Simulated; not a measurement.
**InRh: energies, forces and stress near the listed structure**

How do energy, forces, pressure and gap of InRh change under further strains and shifts, swapped elements? Each case is one self-consistent run.

Method: DFT PBE, scalar-relativistic, plane waves, PAW.

1 further run of the same task is left out (set aside as unsound or not needed).

## Step 1: The system as given

It takes space group Pm-3m (No. 221, cubic). Conventional cell: a = 3.196 Å, b = 3.196 Å, c = 3.196 Å, α = 90.00°, β = 90.00°, γ = 90.00°. In (site symmetry m-3m) is surrounded by 8 Rh at 2.77 Å. Rh (site symmetry m-3m) has 8 In at 2.77 Å as nearest neighbours.

Structure file:

```xyz
2
Lattice="3.1960 0.0000 0.0000 0.0000 3.1960 0.0000 0.0000 0.0000 3.1960" Properties=species:S:1:pos:R:3 pbc="T T T"
In    1.5980    1.5980    1.5980
Rh    3.1960    3.1960    3.1960
```

The structure comes from the Crystallography Open Database.

## Step 2: A distortion of lower symmetry

The change: strain xx, yy, zz, yz, xz, xy = +1.6, +2.7, +1.6, +1.0, -0.4, +1.0 %; atoms moved by 0.25 Å root mean square, at most 0.25 Å.

input.yaml reads:

```yaml
crystal:
  lattice:
    - [3.24783912, 0.03196, -0.01297576]
    - [0.03196, 3.28110948, 0.03196]
    - [-0.01297576, 0.03196, 3.24783912]
  atoms:
    - { symbol: In, position: [0.4613964072, 0.5560207847, 0.4613964072] }
    - { symbol: Rh, position: [0.0386035928, -0.0560207847, 0.0386035928] }
basis:
  ecutwfc: 420
kpoints:
  mp_grid: { grid: [12, 12, 12] }
hamiltonian:
  xc: pbe
scf:
  occupations: { method: gaussian, width: 0.1 }
output:
  forces: true
  stress: true
  eigenvalues: true
  populations: true
```

Started as:

```sh
dft run input.yaml --threads 1 --pin off --max-ram 1331MiB --backend cpu --events-out ev --progress --plain --runs-dir out
```

Standard output, cut to the lines that bear on the results:

```text
Warning: RAYON_NUM_THREADS=1 ignored (pool sized by the plan → 1); use --threads N
[...]
Pseudopotentials: kind: paw
Pseudopotential: In, paw, valence charge 13, recommended cutoff 420 eV (normal), In.paw
Pseudopotential: Rh, paw, valence charge 17, recommended cutoff 420 eV (normal), Rh.paw
Functional definition: PBE
[...]
Crystal: 2 atoms, lattice volume = 34.603 Å³
Basis set: ecut = 420 eV, 687 PW (Γ), exchange–correlation on 48×48×48 points (8 copies of the dense FFT grid, shifted against one another)
Bands: 19, of which v1, the nominal top of the filled ones, is band 15 counted from 1 (14 counted from 0)
Symmetry: 2 space group operations
Space group: Cm (ITA 8), of the structure as read, at distance tolerance 3.3e-5 Å
k-points: 476 of 1728 (time reversal used)
[...]
SCF iter   1: F=—  HF=-12000.469361 eV  |F-HF|=—  |Δ(HF+E_count)|=         —  Δρ=3.40e-3  dr2=1.05e-3  ethr=1.77e-3  ⟨swp⟩=5.9  Hψ=39622  notcnv=0
[...]
SCF iter   7: F=-12000.470460 eV  HF=-12000.470460 eV  |F-HF|=6.30e-9  |Δ(HF+E_count)|=   7.22e-8  Δρ=4.82e-6  dr2=8.26e-9  ethr=3.33e-10  ⟨swp⟩=3.0  Hψ=35738  notcnv=0
[...]
SCF converged after 7 iterations
Free energy (F): -12000.470460 eV
[...]
E sigma→0 (E₀):  -12000.467472 eV
Entropy (-TS):   -0.005975 eV (-2.987 meV/atom)
Fermi energy:    16.875371 eV
[...]
--- Forces (eV/Å), atoms counted from 1 ---
  atom   1  In     3.04673152    -3.45090336     3.04673152
  atom   2  Rh    -3.04676304     3.45095109    -3.04676304
[...]
--- Stress (GPa, compression-positive) ---
       17.686927     -15.872801      13.752287
      -15.872801      12.272844     -15.872801
       13.752287     -15.872801      17.686927
  P = ⅓ Tr σ = 15.8822 GPa (158.822 kbar)
--- Band table (eV; the first three rows and the last of 476) ---
  k-point 0: bands = ["-61.1549", "-29.2129", "-29.0687", "-29.0367", "1.9730", "2.0052", "2.2442", "2.4810", "2.5029", "6.9784", "13.4928", "13.5422", "15.5306", "15.6158", "15.6354", "21.9894", "22.0340", "22.1155", "26.3079"]
[...]
--- Löwdin populations: 2 sites ---
  site symbol       q [e]
     0     In     12.9786
     1     Rh     16.9441
  spilling = 0.002575 (of n_electrons = 30.000000)
```

Wall time 14 s (1 thread of an x86-64 CPU, shared host); peak memory 0.63 GiB.

By site:

```csv
atom,Löwdin electrons
In1,12.98
Rh2,16.94
```

Sizes of the forces (eV/Å): In1 5.52, Rh2 5.52.

## Step 3: A distortion of lower symmetry

The change: strain xx, yy, zz, yz, xz, xy = +0.7, +0.7, -0.8, -0.8, -0.8, +0.1 %; atoms moved by 0.25 Å root mean square, at most 0.25 Å.

input.yaml reads:

```yaml
crystal:
  lattice:
    - [3.21913904, 0.00300424, -0.02467312]
    - [0.00300424, 3.21913904, -0.02467312]
    - [-0.02467312, -0.02467312, 3.17119904]
  atoms:
    - { symbol: In, position: [0.4446881429, 0.5553118571, 0.5] }
    - { symbol: Rh, position: [0.0553118571, -0.0553118571, 0.0] }
basis:
  ecutwfc: 420
kpoints:
  mp_grid: { grid: [12, 12, 12] }
hamiltonian:
  xc: pbe
scf:
  occupations: { method: gaussian, width: 0.1 }
output:
  forces: true
  stress: true
  eigenvalues: true
```

Started as:

```sh
dft run input.yaml --threads 1 --pin off --max-ram 1331MiB --backend cpu --events-out ev --progress --plain --runs-dir out
```

Standard output, cut to the lines that bear on the results:

```text
Warning: RAYON_NUM_THREADS=1 ignored (pool sized by the plan → 1); use --threads N
[...]
[... 4 set-up lines as earlier in the session ...]
[...]
Crystal: 2 atoms, lattice volume = 32.859 Å³
Basis set: ecut = 420 eV, 635 PW (Γ), exchange–correlation on 48×48×48 points (8 copies of the dense FFT grid, shifted against one another)
Bands: 19, of which v1, the nominal top of the filled ones, is band 15 counted from 1 (14 counted from 0)
[... 1 set-up line as earlier in the session ...]
Space group: C2 (ITA 5), of the structure as read, at distance tolerance 3.2e-5 Å
k-points: 476 of 1728 (time reversal used)
[...]
SCF iter   1: F=—  HF=-12000.458450 eV  |F-HF|=—  |Δ(HF+E_count)|=         —  Δρ=3.57e-3  dr2=1.28e-3  ethr=1.77e-3  ⟨swp⟩=5.8  Hψ=39533  notcnv=0
[...]
SCF iter   7: F=-12000.459313 eV  HF=-12000.459313 eV  |F-HF|=1.06e-9  |Δ(HF+E_count)|=   4.51e-8  Δρ=2.90e-6  dr2=1.77e-9  ethr=3.33e-10  ⟨swp⟩=4.0  Hψ=28362  notcnv=0
[...]
SCF converged after 7 iterations
Free energy (F): -12000.459313 eV
[...]
E sigma→0 (E₀):  -12000.456412 eV
Entropy (-TS):   -0.005803 eV (-2.901 meV/atom)
Fermi energy:    18.031031 eV
[...]
--- Forces (eV/Å), atoms counted from 1 ---
  atom   1  In     3.55929341    -3.55929341    -0.00000000
  atom   2  Rh    -3.55930292     3.55930292     0.00000000
[...]
--- Stress (GPa, compression-positive) ---
       19.956007     -17.759613       0.806460
      -17.759613      19.956007       0.806460
        0.806460       0.806460      33.984819
  P = ⅓ Tr σ = 24.6323 GPa (246.323 kbar)
--- Band table (eV; the first three rows and the last of 476) ---
  k-point 0: bands = ["-60.1176", "-28.1124", "-28.1061", "-27.9975", "2.9622", "3.0370", "3.3560", "3.5189", "3.5927", "7.7129", "14.3436", "14.4746", "16.6198", "16.6489", "16.6571", "23.1771", "23.4188", "23.4506", "27.9602"]
[...]
```

Wall time 9.8 s (1 thread of an x86-64 CPU, shared host); peak memory 0.64 GiB.

## Step 4: A distortion of lower symmetry

Against the listed cell: strain xx, yy, zz, yz, xz, xy = -1.1, -1.1, +7.9, +0.0, +0.0, +0.0 %.

input.yaml reads:

```yaml
crystal:
  lattice:
    - [3.16039656, 0.0, 0.0]
    - [0.0, 3.16039656, 0.0]
    - [0.0, 0.0, 3.44803656]
  atoms:
    - { symbol: In, position: [0.5, 0.5, 0.5] }
    - { symbol: Rh, position: [0.0, 0.0, 0.0] }
basis:
  ecutwfc: 420
kpoints:
  mp_grid: { grid: [12, 12, 10] }
hamiltonian:
  xc: pbe
scf:
  occupations: { method: gaussian, width: 0.1 }
output:
  forces: true
  stress: true
  eigenvalues: true
```

Started as:

```sh
dft run input.yaml --threads 1 --pin off --max-ram 1331MiB --backend cpu --events-out ev --progress --plain --runs-dir out
```

Standard output, cut to the lines that bear on the results:

```text
Warning: RAYON_NUM_THREADS=1 ignored (pool sized by the plan → 1); use --threads N
[...]
[... 4 set-up lines as earlier in the session ...]
[...]
Crystal: 2 atoms, lattice volume = 34.439 Å³
Basis set: ecut = 420 eV, 675 PW (Γ), exchange–correlation on 48×48×48 points (8 copies of the dense FFT grid, shifted against one another)
Bands: 19, of which v1, the nominal top of the filled ones, is band 15 counted from 1 (14 counted from 0)
Symmetry: 16 space group operations
Space group: P4/mmm (ITA 123), of the structure as read, at distance tolerance 3.3e-5 Å
k-points: 168 of 1440
[...]
SCF iter   1: F=—  HF=-12001.525286 eV  |F-HF|=—  |Δ(HF+E_count)|=         —  Δρ=1.51e-3  dr2=2.80e-4  ethr=1.77e-3  ⟨swp⟩=5.7  Hψ=13736  notcnv=0
[...]
SCF iter   6: F=-12001.526012 eV  HF=-12001.526012 eV  |F-HF|=8.53e-10  |Δ(HF+E_count)|=   3.29e-9  Δρ=1.82e-6  dr2=1.10e-9  ethr=4.80e-11  ⟨swp⟩=2.9  Hψ=11639  notcnv=0
[...]
SCF converged after 6 iterations
Free energy (F): -12001.526012 eV
[...]
E sigma→0 (E₀):  -12001.523990 eV
Entropy (-TS):   -0.004043 eV (-2.022 meV/atom)
Fermi energy:    16.874925 eV
[...]
--- Forces (eV/Å), atoms counted from 1 ---
  atom   1  In     0.00000000     0.00000000     0.00000000
  atom   2  Rh     0.00000000     0.00000000     0.00000000
[...]
--- Stress (GPa, compression-positive) ---
       -1.726570       0.000000       0.000000
        0.000000      -1.726570       0.000000
        0.000000       0.000000      -3.068431
  P = ⅓ Tr σ = -2.1739 GPa (-21.739 kbar)
--- Band table (eV; the first three rows and the last of 168) ---
  k-point 0: bands = ["-61.0328", "-28.9590", "-28.9401", "-28.9401", "2.0532", "2.1876", "2.5590", "2.5590", "2.6033", "6.9981", "13.8094", "13.9102", "15.8232", "15.8232", "16.0602", "19.9858", "22.3337", "22.3337", "26.2485"]
[...]
```

Wall time 2.1 s (1 thread of an x86-64 CPU, shared host); peak memory 0.44 GiB.

## Step 5: Substitution of an element, cell strained: In → B, first probe

The change: B takes all sites of In, and lengths are scaled by 0.877 as a first guess of the size; strain xx, yy, zz, yz, xz, xy = +4.8, +4.8, +4.8, +0.0, +0.0, +0.0 %.

input.yaml reads:

```yaml
crystal:
  lattice:
    - [2.9392680208, 0.0, 0.0]
    - [0.0, 2.9392680208, 0.0]
    - [0.0, 0.0, 2.9392680208]
  atoms:
    - { symbol: B, position: [0.5, 0.5, 0.5] }
    - { symbol: Rh, position: [0.0, 0.0, 0.0] }
basis:
  ecutwfc: 420
kpoints:
  mp_grid: { grid: [6, 6, 6] }
hamiltonian:
  xc: pbe
scf:
  occupations: { method: gaussian, width: 0.1 }
output:
  forces: true
  stress: true
  eigenvalues: true
```

Started as:

```sh
dft run input.yaml --threads 1 --pin off --max-ram 1331MiB --backend cpu --events-out ev --progress --plain --runs-dir out
```

Standard output, cut to the lines that bear on the results:

```text
Warning: RAYON_NUM_THREADS=1 ignored (pool sized by the plan → 1); use --threads N
[...]
[... 1 set-up line as earlier in the session ...]
Pseudopotential: B, paw, valence charge 3, recommended cutoff 420 eV (normal), B.paw
[... 2 set-up lines as earlier in the session ...]
[...]
Crystal: 2 atoms, lattice volume = 25.393 Å³
Basis set: ecut = 420 eV, 485 PW (Γ), exchange–correlation on 40×40×40 points (8 copies of the dense FFT grid, shifted against one another)
Bands: 14, of which v1, the nominal top of the filled ones, is band 10 counted from 1 (9 counted from 0)
Symmetry: 48 space group operations
Space group: Pm-3m (ITA 221), of the structure as read, at distance tolerance 2.9e-5 Å
k-points: 20 of 216
[...]
SCF iter   1: F=—  HF=-6557.884534 eV  |F-HF|=—  |Δ(HF+E_count)|=         —  Δρ=5.33e-3  dr2=4.93e-3  ethr=1.77e-3  ⟨swp⟩=4.2  Hψ=1285  notcnv=0
[...]
SCF iter   6: F=-6557.883986 eV  HF=-6557.883986 eV  |F-HF|=5.33e-10  |Δ(HF+E_count)|=   2.10e-9  Δρ=3.88e-6  dr2=2.31e-9  ethr=7.14e-11  ⟨swp⟩=1.6  Hψ=876  notcnv=0
[...]
SCF converged after 6 iterations
Free energy (F): -6557.883986 eV
[...]
E sigma→0 (E₀):  -6557.881585 eV
Entropy (-TS):   -0.004800 eV (-2.400 meV/atom)
Fermi energy:    14.583614 eV
[...]
--- Forces (eV/Å), atoms counted from 1 ---
  atom   1  B      0.00000000    -0.00000000     0.00000000
  atom   2  Rh    -0.00000000     0.00000000     0.00000000
[...]
--- Stress (GPa, compression-positive) ---
      -40.785791       0.000000       0.000000
        0.000000     -40.785791       0.000000
        0.000000       0.000000     -40.785791
  P = ⅓ Tr σ = -40.7858 GPa (-407.858 kbar)
--- Band table (eV; the first three rows and the last of 20) ---
  k-point 0: bands = ["-64.1284", "-31.9242", "-31.9242", "-31.9242", "4.0554", "10.5104", "10.5104", "13.5962", "13.5962", "13.5962", "16.9596", "16.9596", "16.9596", "23.8011"]
[...]
```

It took 0.38 s on 1 thread of an x86-64 CPU, shared host; peak memory 0.32 GiB.

(Part 1 of 2 ends here.)
